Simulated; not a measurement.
**WO2Me2 (C₂H₆O₂W): a few steps of dynamics**

What does WO2Me2 (C₂H₆O₂W) do in its first 30 fs with a Nosé-Hoover thermostat, with the temperature set to 1500 K?

Computed with an electronic-structure code, Gaussian basis. Level: PBE/def2-SVP with D3(BJ) with three-body dispersion.

## Step 1: Structure used throughout

The structure was relaxed beforehand with PBE0-D4/def2-SVP. W takes the def2 core potential; no spin-orbit term is included.

11 atoms, charge 0, spin multiplicity 1.

Atoms are counted from 1 here; the program's logs count them from 0.

Bond lengths: W1–O2 1.702 Å, W1–O3 1.702 Å, W1–C4 2.107 Å, W1–C8 2.107 Å, C4–H5 1.102 Å, C4–H6 1.105 Å, C4–H7 1.104 Å, C8–H9 1.105 Å, C8–H10 1.104 Å, C8–H11 1.102 Å. Angles: O2–W1–O3 109.9°, O2–W1–C4 108.5°, O2–W1–C8 108.4°, O3–W1–C4 108.4°, O3–W1–C8 108.5°, C4–W1–C8 113.1°, W1–C4–H5 112.3°, W1–C4–H6 109.5°, W1–C4–H7 109.7°, H5–C4–H6 108.0°, H5–C4–H7 108.0°, H6–C4–H7 109.3°, W1–C8–H9 109.5°, W1–C8–H10 109.7°, W1–C8–H11 112.2°, H9–C8–H10 109.3°, H9–C8–H11 108.0°, H10–C8–H11 108.0°.

## Step 2: The run

The input, in.yaml:

```yaml
crystal:
  periodic: [false, false, false]
  atoms:
    - {symbol: W, position_ang: [0.645946, 0.001903, 0.448241]}
    - {symbol: O, position_ang: [0.655036, -0.003174, 2.150669]}
    - {symbol: O, position_ang: [2.243835, 0.012853, -0.139200]}
    - {symbol: C, position_ang: [-0.316990, 1.757298, -0.209227]}
    - {symbol: H, position_ang: [0.179467, 2.669007, 0.160436]}
    - {symbol: H, position_ang: [-1.359749, 1.764503, 0.155036]}
    - {symbol: H, position_ang: [-0.316079, 1.791053, -1.313014]}
    - {symbol: C, position_ang: [-0.299580, -1.759376, -0.218589]}
    - {symbol: H, position_ang: [-0.325421, -1.768774, -1.322912]}
    - {symbol: H, position_ang: [-1.332317, -1.797543, 0.170696]}
    - {symbol: H, position_ang: [0.225852, -2.667759, 0.117864]}
basis:
  gaussian: {orbitals: def2-SVP}
hamiltonian: {xc: {name: PBE}, dispersion: d3bjatm}
md: {timestep: 2 fs, n_steps: 15, ensemble: nvt_nose_hoover, temperature: 1500, initial_velocities: maxwell_boltzmann, seed: 497}
scf: {omitted_lower_state_checks: [starts]}
```

The run is started by

```bash
dft run in.yaml --threads 4 --pin off --events-out ev --progress --plain --max-ram 3916MiB
```

The program printed:

```text
Functional definition: PBE
  name "PBE"
  cite "Perdew, Burke & Ernzerhof, Phys. Rev. Lett. 77, 3865 (1996) doi:10.1103/PhysRevLett.77.3865"
  parent pbe
  parameter kappa = 0.804
  parameter beta = 0.06672455060314922
  exchange = pbe_x(kappa = kappa, mu = beta*pi^2/3)
  correlation = pbe_c(beta = beta)
these checks for a lower state are left out or cut short: starts
1257 factors; their error is unknown
mean field evaluation 1: about -8058.1922 eV, gradient 1.1e2 eV
mean field evaluation 2: about -7824.4624 eV, gradient 3.1e2 eV
mean field evaluation 4: about -8083.2046 eV, gradient 2.0e1 eV
mean field evaluation 8: about -8084.1143 eV, gradient 2.7e-1 eV
mean field evaluation 16: about -8084.0527 eV, gradient 3.0e-3 eV
mean field -8084.05268390 eV, -297.0834565656 hartree, gradient 1.3e-5 eV, S^2 0.000000; 0 other end points of the search recorded, 0 dependent functions left out
the calculation of the forces begins
reference -8084.05275030 eV, -297.0834590058 hartree; 24, 24 occupied and 94, 94 virtual orbitals, 1257 factors
md step     0: t =     0.00 fs  T =  1500.0 K  F+E_penalty+E_count = -8084.28905367 eV  E_kin = 1.745010 eV  conserved = -8082.54404368 eV  (32 SCF iters)
these checks for a lower state are left out or cut short: starts, cluster_reference, orbital_swaps, neighbouring_geometries, increment
1257 factors; their error is unknown
mean field -8083.50514852 eV, -297.0633350117 hartree, gradient 7.7e-6 eV, S^2 0.000000; 0 other end points of the search recorded, 0 dependent functions left out
the calculation of the forces begins
reference -8083.50521453 eV, -297.0633374375 hartree; 24, 24 occupied and 94, 94 virtual orbitals, 1257 factors
md step     1: t =     2.00 fs  T =  1123.8 K  F+E_penalty+E_count = -8083.74267802 eV  E_kin = 1.307318 eV  conserved = -8082.43539303 eV  (41 SCF iters, 33 dispersion substeps)
these checks for a lower state are left out or cut short: starts, cluster_reference, orbital_swaps, neighbouring_geometries, increment
1257 factors; their error is unknown
mean field evaluation 32: about -8083.1866 eV, gradient 6.4e-1 eV
mean field -8083.12911209 eV, -297.0495159276 hartree, gradient 8.8e-6 eV, S^2 0.000000; 0 other end points of the search recorded, 0 dependent functions left out
the calculation of the forces begins
reference -8083.12917753 eV, -297.0495183326 hartree; 24, 24 occupied and 94, 94 virtual orbitals, 1257 factors
md step     2: t =     4.00 fs  T =   755.6 K  F+E_penalty+E_count = -8083.36707304 eV  E_kin = 0.879043 eV  conserved = -8082.48829341 eV  (40 SCF iters, 33 dispersion substeps)
these checks for a lower state are left out or cut short: starts, cluster_reference, orbital_swaps, neighbouring_geometries, increment
1257 factors; their error is unknown
mean field -8082.68341717 eV, -297.0331369416 hartree, gradient 9.2e-6 eV, S^2 0.000000; 0 other end points of the search recorded, 0 dependent functions left out
the calculation of the forces begins
reference -8082.68348228 eV, -297.0331393340 hartree; 24, 24 occupied and 94, 94 virtual orbitals, 1257 factors
md step     3: t =     6.00 fs  T =   412.1 K  F+E_penalty+E_count = -8082.92209251 eV  E_kin = 0.479357 eV  conserved = -8082.44339594 eV  (41 SCF iters, 33 dispersion substeps)
these checks for a lower state are left out or cut short: starts, cluster_reference, orbital_swaps, neighbouring_geometries, increment
1257 factors; their error is unknown
mean field -8082.65221844 eV, -297.0319904092 hartree, gradient 2.5e-5 eV, S^2 0.000000; 0 other end points of the search recorded, 0 dependent functions left out
the calculation of the forces begins
reference -8082.65228375 eV, -297.0319928094 hartree; 24, 24 occupied and 94, 94 virtual orbitals, 1257 factors
md step     4: t =     8.00 fs  T =   401.3 K  F+E_penalty+E_count = -8082.89216273 eV  E_kin = 0.466797 eV  conserved = -8082.42658339 eV  (32 SCF iters, 33 dispersion substeps)
these checks for a lower state are left out or cut short: starts, cluster_reference, orbital_swaps, neighbouring_geometries, increment
1257 factors; their error is unknown
mean field -8083.21376170 eV, -297.0526267435 hartree, gradient 7.7e-6 eV, S^2 0.000000; 0 other end points of the search recorded, 0 dependent functions left out
the calculation of the forces begins
reference -8083.21382769 eV, -297.0526291686 hartree; 24, 24 occupied and 94, 94 virtual orbitals, 1257 factors
md step     5: t =    10.00 fs  T =   818.6 K  F+E_penalty+E_count = -8083.45494242 eV  E_kin = 0.952318 eV  conserved = -8082.50510586 eV  (40 SCF iters, 33 dispersion substeps)
these checks for a lower state are left out or cut short: starts, cluster_reference, orbital_swaps, neighbouring_geometries, increment
1257 factors; their error is unknown
mean field evaluation 64: about -8083.5076 eV, gradient 6.1e-3 eV
mean field -8083.44964966 eV, -297.0612954661 hartree, gradient 8.0e-6 eV, S^2 0.000000; 0 other end points of the search recorded, 0 dependent functions left out
the calculation of the forces begins
reference -8083.44971624 eV, -297.0612979129 hartree; 24, 24 occupied and 94, 94 virtual orbitals, 1257 factors
md step     6: t =    12.00 fs  T =  1070.5 K  F+E_penalty+E_count = -8083.69158028 eV  E_kin = 1.245379 eV  conserved = -8082.45102126 eV  (40 SCF iters, 33 dispersion substeps)
these checks for a lower state are left out or cut short: starts, cluster_reference, orbital_swaps, neighbouring_geometries, increment
1257 factors; their error is unknown
mean field -8083.64018671 eV, -297.0682975733 hartree, gradient 1.1e-5 eV, S^2 0.000000; 0 other end points of the search recorded, 0 dependent functions left out
the calculation of the forces begins
reference -8083.64025367 eV, -297.0683000341 hartree; 24, 24 occupied and 94, 94 virtual orbitals, 1257 factors
md step     7: t =    14.00 fs  T =  1178.3 K  F+E_penalty+E_count = -8083.88177476 eV  E_kin = 1.370763 eV  conserved = -8082.51892437 eV  (40 SCF iters, 33 dispersion substeps)
these checks for a lower state are left out or cut short: starts, cluster_reference, orbital_swaps, neighbouring_geometries, increment
1257 factors; their error is unknown
mean field -8083.26902101 eV, -297.0546574857 hartree, gradient 1.3e-5 eV, S^2 0.000000; 0 other end points of the search recorded, 0 dependent functions left out
the calculation of the forces begins
reference -8083.26908809 eV, -297.0546599506 hartree; 24, 24 occupied and 94, 94 virtual orbitals, 1257 factors
md step     8: t =    16.00 fs  T =   904.4 K  F+E_penalty+E_count = -8083.51029385 eV  E_kin = 1.052084 eV  conserved = -8082.46922092 eV  (41 SCF iters, 33 dispersion substeps)
these checks for a lower state are left out or cut short: starts, cluster_reference, orbital_swaps, neighbouring_geometries, increment
1257 factors; their error is unknown
mean field -8082.88468729 eV, -297.0405334817 hartree, gradient 1.3e-5 eV, S^2 0.000000; 0 other end points of the search recorded, 0 dependent functions left out
the calculation of the forces begins
reference -8082.88475453 eV, -297.0405359529 hartree; 24, 24 occupied and 94, 94 virtual orbitals, 1257 factors
md step     9: t =    18.00 fs  T =   593.2 K  F+E_penalty+E_count = -8083.12599407 eV  E_kin = 0.690063 eV  conserved = -8082.44944533 eV  (43 SCF iters, 33 dispersion substeps)
these checks for a lower state are left out or cut short: starts, cluster_reference, orbital_swaps, neighbouring_geometries, increment
1257 factors; their error is unknown
mean field evaluation 96: about -8082.7829 eV, gradient 3.8e-1 eV
mean field -8082.78379319 eV, -297.0368256922 hartree, gradient 2.6e-5 eV, S^2 0.000000; 0 other end points of the search recorded, 0 dependent functions left out
the calculation of the forces begins
reference -8082.78386082 eV, -297.0368281775 hartree; 24, 24 occupied and 94, 94 virtual orbitals, 1257 factors
md step    10: t =    20.00 fs  T =   486.8 K  F+E_penalty+E_count = -8083.02498519 eV  E_kin = 0.566344 eV  conserved = -8082.47426749 eV  (34 SCF iters, 33 dispersion substeps)
these checks for a lower state are left out or cut short: starts, cluster_reference, orbital_swaps, neighbouring_geometries, increment
1257 factors; their error is unknown
mean field -8082.68913556 eV, -297.0333470884 hartree, gradient 1.9e-5 eV, S^2 0.000000; 0 other end points of the search recorded, 0 dependent functions left out
the calculation of the forces begins
reference -8082.68920351 eV, -297.0333495856 hartree; 24, 24 occupied and 94, 94 virtual orbitals, 1257 factors
md step    11: t =    22.00 fs  T =   446.3 K  F+E_penalty+E_count = -8082.92972162 eV  E_kin = 0.519143 eV  conserved = -8082.42833214 eV  (34 SCF iters, 33 dispersion substeps)
these checks for a lower state are left out or cut short: starts, cluster_reference, orbital_swaps, neighbouring_geometries, increment
1257 factors; their error is unknown
mean field -8083.03306804 eV, -297.0459863739 hartree, gradient 2.2e-5 eV, S^2 0.000000; 0 other end points of the search recorded, 0 dependent functions left out
the calculation of the forces begins
reference -8083.03313601 eV, -297.0459888718 hartree; 24, 24 occupied and 94, 94 virtual orbitals, 1257 factors
md step    12: t =    24.00 fs  T =   685.0 K  F+E_penalty+E_count = -8083.27200963 eV  E_kin = 0.796847 eV  conserved = -8082.49588423 eV  (34 SCF iters, 33 dispersion substeps)
these checks for a lower state are left out or cut short: starts, cluster_reference, orbital_swaps, neighbouring_geometries, increment
1257 factors; their error is unknown
mean field -8083.22006451 eV, -297.0528583674 hartree, gradient 1.3e-5 eV, S^2 0.000000; 0 other end points of the search recorded, 0 dependent functions left out
the calculation of the forces begins
reference -8083.22013192 eV, -297.0528608446 hartree; 24, 24 occupied and 94, 94 virtual orbitals, 1257 factors
md step    13: t =    26.00 fs  T =   851.5 K  F+E_penalty+E_count = -8083.45737976 eV  E_kin = 0.990598 eV  conserved = -8082.49193356 eV  (42 SCF iters, 33 dispersion substeps)
these checks for a lower state are left out or cut short: starts, cluster_reference, orbital_swaps, neighbouring_geometries, increment
1257 factors; their error is unknown
mean field evaluation 128: about -8083.2171 eV, gradient 1.2e-3 eV
mean field -8083.21709996 eV, -297.0527494223 hartree, gradient 1.4e-5 eV, S^2 0.000000; 0 other end points of the search recorded, 0 dependent functions left out
the calculation of the forces begins
reference -8083.21716665 eV, -297.0527518729 hartree; 24, 24 occupied and 94, 94 virtual orbitals, 1257 factors
md step    14: t =    28.00 fs  T =   877.0 K  F+E_penalty+E_count = -8083.45351451 eV  E_kin = 1.020303 eV  conserved = -8082.46371831 eV  (40 SCF iters, 33 dispersion substeps)
these checks for a lower state are left out or cut short: starts, cluster_reference, orbital_swaps, neighbouring_geometries, increment
1257 factors; their error is unknown
mean field -8083.40677338 eV, -297.0597197919 hartree, gradient 1.3e-5 eV, S^2 0.000000; 0 other end points of the search recorded, 0 dependent functions left out
the calculation of the forces begins
reference -8083.40683948 eV, -297.0597222210 hartree; 24, 24 occupied and 94, 94 virtual orbitals, 1257 factors
these checks for a lower state are left out or cut short: starts
1257 factors; their error is unknown
mean field -8083.40677338 eV, -297.0597197919 hartree, gradient 1.5e-5 eV, S^2 0.000000; 0 other end points of the search recorded, 0 dependent functions left out
the calculation of the forces begins
reference -8083.40683948 eV, -297.0597222210 hartree; 24, 24 occupied and 94, 94 virtual orbitals, 1257 factors
md step    15: t =    30.00 fs  T =  1020.9 K  F+E_penalty+E_count = -8083.64256438 eV  E_kin = 1.187670 eV  conserved = -8082.49167224 eV  (13 SCF iters, 33 dispersion substeps)
Total energy: -8083.64263048 eV, -297.0683873803 hartree
Atom 0 at     0.649532    -0.001839     0.477170 Å, force     1.352692     0.463004    -0.502279 eV/Å
Atom 1 at     0.626134     0.093591     2.242380 Å, force     0.336909    -0.408875    -1.718734 eV/Å
Atom 2 at     2.229833    -0.056972    -0.331705 Å, force    -1.726395     0.302198     1.610243 eV/Å
Atom 3 at    -0.347594     1.713128    -0.303564 Å, force     2.389453     0.405781    -0.621926 eV/Å
Atom 4 at    -0.244651     2.626534     0.301632 Å, force     0.348383     0.214148     0.399709 eV/Å
Atom 5 at    -1.419178     1.534199    -0.242318 Å, force    -0.820997    -0.340130    -0.812612 eV/Å
Atom 6 at     0.242446     1.967594    -1.292072 Å, force    -1.681842    -0.558284     1.110786 eV/Å
Atom 7 at    -0.277869    -1.699871    -0.361139 Å, force    -1.158623     0.300916    -1.217505 eV/Å
Atom 8 at    -0.542584    -1.457580    -1.521877 Å, force     0.387642    -0.348316     2.352676 eV/Å
Atom 9 at    -1.175855    -2.008330     0.243657 Å, force     0.045740     0.301125    -0.515317 eV/Å
Atom 10 at     0.344454    -2.599761    -0.374591 Å, force     0.527039    -0.331566    -0.085042 eV/Å
Dipole moment:    -0.653622    -0.010389    -0.427718 e Å
Checks for a lower state left out: starts
```

It took 12 s on 4 threads of Intel Xeon 6975P-C, shared host.

## Step 3: The trajectory

Step by step, with energies from the first frame:

```tsv
time (fs)	T (K)	potential (meV)	conserved (meV)	C4–H7 (Å)
0.0	1500	0.0	0.00	1.104
2.0	1124	546.4	108.65	1.025
4.0	756	922.0	55.75	1.101
6.0	412	1367.0	100.65	1.194
8.0	401	1396.9	117.46	1.196
10.0	819	834.1	38.94	1.101
12.0	1071	597.5	93.02	1.013
14.0	1178	407.3	25.12	1.099
16.0	904	778.8	74.82	1.202
18.0	593	1163.1	94.60	1.213
20.0	487	1264.1	69.78	1.125
22.0	446	1359.3	115.71	1.027
24.0	685	1017.0	48.16	1.086
26.0	852	831.7	52.11	1.201
28.0	877	835.5	80.33	1.243
30.0	1021	646.5	52.37	1.179
```

Positions (Å) and forces (eV/Å) at 30.0 fs:

```xyz
11

W     0.650   -0.002    0.477    1.353    0.463   -0.502
O     0.626    0.094    2.242    0.337   -0.409   -1.719
O     2.230   -0.057   -0.332   -1.726    0.302    1.610
C    -0.348    1.713   -0.304    2.389    0.406   -0.622
H    -0.245    2.627    0.302    0.348    0.214    0.400
H    -1.419    1.534   -0.242   -0.821   -0.340   -0.813
H     0.242    1.968   -1.292   -1.682   -0.558    1.111
C    -0.278   -1.700   -0.361   -1.159    0.301   -1.218
H    -0.543   -1.458   -1.522    0.388   -0.348    2.353
H    -1.176   -2.008    0.244    0.046    0.301   -0.515
H     0.344   -2.600   -0.375    0.527   -0.332   -0.085
```

## Step 4: Outcome

```
                              quantity                           value
                                length              15 steps of 2.0 fs
     temperature, first and last frame                    1500, 1021 K
              temperature, second half  mean 733 K, from 446 to 1021 K
                swing of the potential                        1397 meV
largest change of the conserved energy                      117.46 meV
                        range of C4–H7                1.013 to 1.243 Å
```

From 1500 K at the start the temperature swings between 401 and 1500 K: with 11 atoms it has no steady value yet; energy flows between kinetic and potential parts, and any thermostat adds or takes heat. The conserved energy moves by 117.46 meV, 8.4 % of the potential's swing: the step is long for the fastest motion. C4–H7 swings most, by 0.23 Å; no bond breaks. A run of 30 fs gives no averages.
